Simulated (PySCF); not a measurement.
# 3-acetyl-1-fluorobenzene: geometry, NMR shifts and electronic excitations

Aim: predict the NMR shifts and electronic excitations of 3-acetyl-1-fluorobenzene (`CC(=O)c1cccc(F)c1`).

The runs use PySCF 2.14.0, with density-fitted response routines of our own; the level of theory stands in each step. All values are computed, except where a source is named. Atoms are numbered from 0 throughout.

**Experimental background.**

G. Saielli, R. Bini, A. Bagno, Computational 19F NMR. 2. Organic compounds, RSC Adv. 2014, ESI (exp. from Berger-Braun-Kalinowski 1994 and Everett 1995) reports: 19F shift of F8 against CFCl3 (phase not stated) -112.5 ppm.

The results are compared with them further down.

## Step 1: Starting geometry

17 atoms, charge 0, multiplicity 1; geometry from: GFN2-xTB.

Bonds of the start (Å): C0–C1 1.51, C1–O2 1.21, C1–C3 1.49, C3–C4 1.40, C4–C5 1.38, C5–C6 1.38, C6–C7 1.38, C7–F8 1.35, C7–C9 1.38, C9–C3 1.39, C0–H10 1.09, C0–H11 1.09, C0–H12 1.09, C4–H13 1.08, C5–H14 1.08, C6–H15 1.08, C9–H16 1.08.

## Step 2: Optimising the geometry at PBE0-D3(BJ)/def2-SVP

The job: settings as JSON, then the geometry in Å.

```
{"job": {"xc": "PBE0", "basis": "def2-SVP", "d3": "d3bj", "grid": 1, "kind": "geom"}, "charge": 0, "multiplicity": 1}
C     -2.627329    -0.456485     0.432933
C     -1.704670     0.620472    -0.077637
O     -2.120481     1.691449    -0.455801
C     -0.246611     0.309881    -0.098023
C      0.621860     1.296327    -0.567131
C      1.985686     1.079569    -0.614452
C      2.512917    -0.129718    -0.193079
C      1.643161    -1.101565     0.270114
F      2.145444    -2.283698     0.683340
C      0.276765    -0.909134     0.327136
H     -3.652918    -0.098432     0.391561
H     -2.533834    -1.350751    -0.179483
H     -2.375681    -0.707436     1.461121
H      0.196567     2.233917    -0.891518
H      2.644506     1.852113    -0.979753
H      3.572786    -0.327568    -0.218033
H     -0.345165    -1.706913     0.698794
```

The log of the run:

```text
step   0  E = -483.25278459  max force = 0.016992
step   1  E = -483.25426652  max force = 0.002574
step   2  E = -483.25431125  max force = 0.001049
step   3  E = -483.25431113  max force = 0.000947
step   4  E = -483.25431962  max force = 0.000344
optimisation converged
```

Run time: 52 s. Hardware: 1 thread, shared host.

Relaxation path:

```csv
step,energy from step 0 (eV),largest force component (eV/Å)
0,0.0000,0.8738
1,-0.0403,0.1324
2,-0.0415,0.0539
3,-0.0415,0.0487
4,-0.0418,0.0177
```

Close pairs (by a distance rule), those that changed most:

```csv
bond,before (Å),after (Å),change (Å)
C7–F8,1.349,1.332,-0.017
C5–H14,1.079,1.092,+0.013
C0–H12,1.088,1.101,+0.013
C6–H15,1.078,1.091,+0.013
C0–H11,1.088,1.101,+0.013
C9–H16,1.078,1.091,+0.013
C4–H13,1.079,1.091,+0.012
C5–C6,1.385,1.395,+0.010
```

The next job starts from the end point, and lists it.

```csv
at the end point,value
point group (found at 0.08 Å tolerance),Cs
"rotational constants (GHz, main isotopes)","2.539, 0.937, 0.687"
dipole moment (D),1.53
```

## Step 3: Shielding tensors: PBE0/pcSseg-1

The job: settings as JSON, then the geometry in Å.

```
{"job": {"kind": "nmr", "xc": "PBE0", "basis": "pcSseg-1"}, "charge": 0, "multiplicity": 1}
C     -2.447053    -0.386784     0.616877
C     -1.495625     0.672586     0.121485
O     -1.893251     1.760326    -0.230636
C     -0.031137     0.351121     0.073944
C      0.845461     1.343139    -0.382223
C      2.212016     1.094859    -0.446606
C      2.722780    -0.143882    -0.057862
C      1.842238    -1.119830     0.392797
F      2.318138    -2.307399     0.763901
C      0.474783    -0.893128     0.466131
H     -3.468917     0.007784     0.572886
H     -2.377436    -1.297612     0.002638
H     -2.208498    -0.671711     1.653342
H      0.420088     2.302857    -0.680592
H      2.893827     1.870281    -0.802839
H      3.790514    -0.366424    -0.098552
H     -0.167460    -1.696698     0.828253
```

Level: GIAO PBE0/pcSseg-1 NMR shielding, non-relativistic, gas phase.

The log of the run:

```text
coarse grid: 15200 points
cycle   1  E = -483.3071725782  dE =  1.756e+00  |g| = 8.834e-01  |ddm| = 4.096e+00
cycle   2  E = -482.8726027767  dE =  4.346e-01  |g| = 1.730e+00  |ddm| = 3.597e+00
cycle   3  E = -483.4520974518  dE = -5.795e-01  |g| = 2.215e-01  |ddm| = 2.892e+00
cycle   4  E = -483.4618102679  dE = -9.713e-03  |g| = 7.477e-02  |ddm| = 2.717e-01
cycle   5  E = -483.4627467062  dE = -9.364e-04  |g| = 2.822e-02  |ddm| = 8.400e-02
cycle   6  E = -483.4629399495  dE = -1.932e-04  |g| = 7.371e-03  |ddm| = 3.055e-02
cycle   7  E = -483.4629520094  dE = -1.206e-05  |g| = 2.746e-03  |ddm| = 8.671e-03
cycle   8  E = -483.4629538123  dE = -1.803e-06  |g| = 5.927e-04  |ddm| = 3.576e-03
final grid: 150080 points
cycle   9  E = -483.5389385407  dE = -3.237e-05  |g| = 1.250e-02  |ddm| = 5.976e-02
cycle  10  E = -483.5388619735  dE =  7.657e-05  |g| = 2.374e-02  |ddm| = 3.673e-02
cycle  11  E = -483.5389697462  dE = -1.078e-04  |g| = 2.623e-03  |ddm| = 2.673e-02
cycle  12  E = -483.5389711723  dE = -1.426e-06  |g| = 4.640e-04  |ddm| = 2.799e-03
cycle  13  E = -483.5389712063  dE = -3.394e-08  |g| = 1.933e-04  |ddm| = 6.127e-04
cycle  14  E = -483.5389712143  dE = -7.970e-09  |g| = 4.926e-05  |ddm| = 2.308e-04
cycle  15  E = -483.5389712148  dE = -5.441e-10  |g| = 2.065e-05  |ddm| = 6.356e-05
converged SCF energy = -483.5389712148

GIAO shielding tensors (ppm)
atom      isotropic    diamagn.    paramagn.     s11        s22        s33       span
  0 C      156.943     253.371     -96.428    140.483    144.068    186.278     45.795
  1 C      -12.944     244.953    -257.897   -104.505    -31.680     97.355    201.859
  2 O     -323.286     400.528    -723.814   -915.320   -403.912    349.375   1264.695
  3 C       42.977     264.324    -221.347    -46.181     19.181    155.932    202.113
  4 C       55.099     249.767    -194.669    -48.498     27.565    186.229    234.727
  5 C       48.886     256.643    -207.757    -57.544     30.819    173.384    230.928
  6 C       59.065     257.623    -198.558    -29.808     41.510    165.493    195.301
  7 C       14.428     252.876    -238.448    -74.637     31.319     86.603    161.240
  8 F      288.559     477.019    -188.460    213.976    289.872    361.829    147.853
  9 C       63.566     254.361    -190.794    -12.901     40.621    162.979    175.879
 10 H       28.979      27.535       1.444     25.103     27.698     34.136      9.032
 11 H       28.570      30.328      -1.758     24.533     29.222     31.953      7.420
 12 H       28.603      29.749      -1.147     24.670     29.089     32.049      7.379
 13 H       23.010      32.901      -9.891     18.496     23.814     26.720      8.224
 14 H       23.677      29.520      -5.843     20.059     24.556     26.416      6.357
 15 H       23.953      28.402      -4.449     20.573     24.231     27.055      6.482
 16 H       23.803      33.165      -9.362     19.728     22.832     28.848      9.120
```

It took 26 s on 1 thread, shared host.

Shifts follow as δ = σ(reference) − σ, with reference shieldings (ppm) from runs at the same level and on the same kind of geometry: 1H TMS 31.27, 13C TMS 184.4, 19F CFCl3 177.2, 17O H2O 334.6. The references are single molecules in the gas phase, so shifts against H2O, NH3, PH3, H3PO4 or CFCl3 are not on the usual liquid scales and can be off by tens of ppm. Atoms listed in one row are averaged.

```csv
atoms,environment,σ (ppm),δ (ppm),δ scaled to CDCl3,measured
C1,ketone carbonyl carbon,-12.9,197.4,191.1,–
C7,aromatic carbon bearing fluorine,14.4,170.0,164.5,–
C3,substituted aromatic carbon,43.0,141.4,136.8,–
C5,aromatic CH,48.9,135.5,131.1,–
C4,aromatic CH,55.1,129.3,125.1,–
C6,aromatic CH,59.1,125.3,121.2,–
C9,aromatic CH,63.6,120.8,116.8,–
C0,methyl carbon α to a carbonyl,156.9,27.5,26.2,–
H13,hydrogen on an aromatic CH,23.01,8.26,8.04,–
H14,hydrogen on an aromatic CH,23.68,7.59,7.41,–
H16,hydrogen on an aromatic CH,23.80,7.46,7.29,–
H15,hydrogen on an aromatic CH,23.95,7.31,7.15,–
"H10, H11, H12",hydrogen on a methyl carbon α to a carbonyl,28.72,2.55,2.63,–
O2,ketone oxygen,-323.3,657.8,–,–
F8,aryl fluorine,288.6,-111.3,–,-112.5
```

The scaled column applies a straight-line fit of computed shieldings to shifts measured in CDCl3, and one for carbons that bear F (root-mean-square error 0.21 ppm for H, 2.0 ppm for C).

Sources of the measured values: G. Saielli, R. Bini, A. Bagno, Computational 19F NMR. 2. Organic compounds, RSC Adv. 2014, ESI (exp. from Berger-Braun-Kalinowski 1994 and Everett 1995), against CFCl3.

The run also stored atomic charges by several schemes (e):

```csv
atoms,Mulliken,IAO,Hirshfeld,ESP fit
C0,-0.27,-0.47,-0.12,-0.58
C1,0.28,0.38,0.16,0.68
O2,-0.36,-0.41,-0.23,-0.50
C3,-0.34,-0.05,-0.02,-0.08
C4,0.04,-0.13,-0.04,-0.17
C5,-0.06,-0.14,-0.04,-0.09
C6,-0.14,-0.18,-0.06,-0.30
C7,0.35,0.30,0.09,0.41
F8,-0.27,-0.26,-0.08,-0.20
C9,-0.09,-0.19,-0.06,-0.33
```

Mayer bond orders: C0–C1 1.06, C1–O2 2.00, C1–C3 0.93, C3–C4 1.42, C4–C5 1.43, C5–C6 1.40, C6–C7 1.44, C7–F8 0.89, C7–C9 1.43, C9–C3 1.33.

## Step 4: TDDFT and polarisability: CAM-B3LYP/def2-SVPD

Settings changed since step 3:

```diff
@@ -1,2 +1,2 @@
-{"job": {"kind": "nmr", "xc": "PBE0", "basis": "pcSseg-1"}, "charge": 0, "multiplicity": 1}
+{"job": {"kind": "uv", "xc": "CAM-B3LYP", "basis": "def2-SVPD", "ip": true}, "charge": 0, "multiplicity": 1}
 C     -2.447053    -0.386784     0.616877
```

With the program's defaults for keys left out, this is: TDDFT CAM-B3LYP/def2-SVPD, vertical, gas phase, core orbitals frozen in the response.

The log of the run:

```text
coarse grid: 15200 points
cycle   1  E = -483.3107223194  dE =  1.957e+00  |g| = 9.053e-01  |ddm| = 1.445e+01
cycle   2  E = -483.0483116509  dE =  2.624e-01  |g| = 1.523e+00  |ddm| = 4.535e+00
cycle   3  E = -483.4813771776  dE = -4.331e-01  |g| = 1.301e-01  |ddm| = 3.402e+00
cycle   4  E = -483.4841583119  dE = -2.781e-03  |g| = 7.077e-02  |ddm| = 4.121e-01
cycle   5  E = -483.4851457087  dE = -9.874e-04  |g| = 1.592e-02  |ddm| = 1.643e-01
cycle   6  E = -483.4852004792  dE = -5.477e-05  |g| = 5.454e-03  |ddm| = 7.710e-02
cycle   7  E = -483.4852083582  dE = -7.879e-06  |g| = 1.469e-03  |ddm| = 1.864e-02
final grid: 150080 points
cycle   8  E = -483.5801879785  dE = -4.054e-05  |g| = 4.618e-03  |ddm| = 2.132e-01
cycle   9  E = -483.5801852870  dE =  2.691e-06  |g| = 6.227e-03  |ddm| = 2.699e-02
cycle  10  E = -483.5801926492  dE = -7.362e-06  |g| = 7.756e-04  |ddm| = 1.414e-02
cycle  11  E = -483.5801927575  dE = -1.083e-07  |g| = 2.792e-04  |ddm| = 2.003e-03
cycle  12  E = -483.5801927717  dE = -1.416e-08  |g| = 1.127e-04  |ddm| = 9.265e-04
cycle  13  E = -483.5801927744  dE = -2.690e-09  |g| = 1.864e-05  |ddm| = 3.286e-04
cycle  14  E = -483.5801927745  dE = -1.377e-10  |g| = 7.640e-06  |ddm| = 9.054e-05
converged SCF energy = -483.5801927745

Static polarisability (au): isotropic 95.349, principal 57.298 103.514 125.235

Singlet excitations
state   eV       nm        f      main configurations
  1   3.9718    312.2   0.00011   H-1->L 0.88, H-1->L+4 0.09
  2   4.8742    254.4   0.04993   H->L 0.78, H-2->L+1 0.10
  3   5.4912    225.8   0.17789   H-2->L 0.70, H->L+1 0.16, H->L 0.12
  4   6.5602    189.0   0.33678   H->L+1 0.63, H-2->L 0.20
  5   6.7074    184.8   0.00010   H-1->L+1 0.94
  6   6.7951    182.5   0.38509   H-2->L+1 0.70, H->L+1 0.13
  7   7.2006    172.2   0.00117   H-4->L 0.47, H-1->L+4 0.37
  8   7.2836    170.2   0.00009   H->L+2 0.74, H->L+3 0.14
  9   7.4484    166.5   0.01957   H-1->L+2 0.80
 10   7.6037    163.1   0.00033   H-5->L 0.60, H-1->L+4 0.16, H-4->L 0.14

Triplet excitations (Tamm-Dancoff, eV): 3.4702 3.6517 4.1242 4.5755
Vertical ionisation energy (delta-SCF) = 9.4581 eV
Vertical electron affinity (delta-SCF) = 0.2418 eV
```

Wall time 5.9 min (1 thread, shared host).

Frontier orbitals and where they lie:

```csv
orbital,eV,atoms
HOMO−3,-11.80,"O2 34 %, C1 14 %, C0 8 %"
HOMO−2,-9.22,"C9 21 %, C5 20 %, C6 18 %"
HOMO−1,-9.09,"O2 62 %, C1 12 %, C0 10 %"
HOMO,-8.75,"C4 23 %, C7 20 %, C6 11 %"
LUMO,-0.88,"C1 18 %, O2 18 %, C3 13 %"
LUMO+1,0.44,"C5 21 %, C4 18 %, C7 16 %"
LUMO+2,1.23,"C0 19 %, C9 10 %, C1 10 %"
```

With each of the 10 states as a Gaussian band of 0.4 eV half-width at 1/e, the curve within the window shown has maxima at 227 nm (ε 7,400), 186 nm (ε 27,000) L/(mol cm). Beyond the last state computed it falls off for lack of states. The curve at chosen wavelengths:

nm, ε (L/mol/cm) and a bar:
```
      157        234 
      165       1434 ##
      174       9962 ############
      182      24657 ##############################
      191      22216 ###########################
      199       9442 ###########
      207       3602 ####
      216       5083 ######
      224       7253 #########
      233       6622 ########
      241       4709 ######
      249       3304 ####
      258       2357 ###
      266       1631 ##
      275        904 #
      283        453 #
      291        198 
      300         70 
      308         27 
      317         11 
      325          6 
      333          4 
      342          2 
      350          1 
      359          1 
      367          0
```

Further results of this job:

```csv
property,computed
dipole moment (D),1.60
polarisability (Å³),14.13
HOMO–LUMO gap (eV),7.87
−ε(HOMO) (eV),8.75
```

## Step 5: What came out

| quantity | value |
| --- | --- |
| point group | Cs |
| rotational constants (main isotopes) | 2.54, 0.94, 0.69 GHz |
| 13C shifts against TMS (PBE0/pcSseg-1) | 197.4, 170.0, 141.4, 135.5, 129.3, 125.3, 120.8, 27.5 ppm |
| 1H shifts against TMS (PBE0/pcSseg-1, means over atoms taken as alike) | 8.26, 7.59, 7.46, 7.31, 2.55 ppm |
| 17O shifts against H2O (PBE0/pcSseg-1) | 657.8 ppm |
| 19F shifts against CFCl3 (PBE0/pcSseg-1) | -111.3 ppm |
| measured, and computed on the same scale | F8 δ -112.5, -111.3 ppm |
| lowest singlet (CAM-B3LYP/def2-SVPD) | 3.97 eV (312 nm), f = 0.000 |
| brightest single state of those computed | state 6, 6.80 eV, f = 0.385 |
| lowest triplet | 3.47 eV |
| vertical ionisation energy (ΔSCF) | 9.46 eV |
| vertical electron affinity (ΔSCF) | 0.24 eV |

In words: Relaxing lowered the energy by 0.042 eV in 4 steps; the close pair that moved most is C7–F8, from 1.349 to 1.332 Å. No frequency check was run at this level, so the end point may be a saddle. The most deshielded carbon is C1 (ketone carbonyl carbon), at 197.4 ppm: the double bond to the heteroatom, with no lone-pair donor beside it, deshields it most. At PBE0/pcSseg-1: Shielding is most anisotropic at O2 (span 1265 ppm, paramagnetic term -724 ppm). The one measured 19F shift is missed by +1.2 ppm (computed less measured, unscaled). Vibration, temperature and solvent are missing from the calculation, and it holds one conformer, so part of the miss against the measured shifts is not the functional's. The first singlet state (HOMO−1→LUMO 0.88, HOMO−1→LUMO+4 0.09) lies at 3.97 eV and is dark; of the 10 states computed, the strongest absorption comes from state 6 at 6.80 eV. The lowest triplet lies 0.50 eV below the lowest singlet (triplets in Tamm-Dancoff, singlets in full TDDFT). The orbital energy would give 8.75 eV for ionisation, ΔSCF gives 9.46 eV.
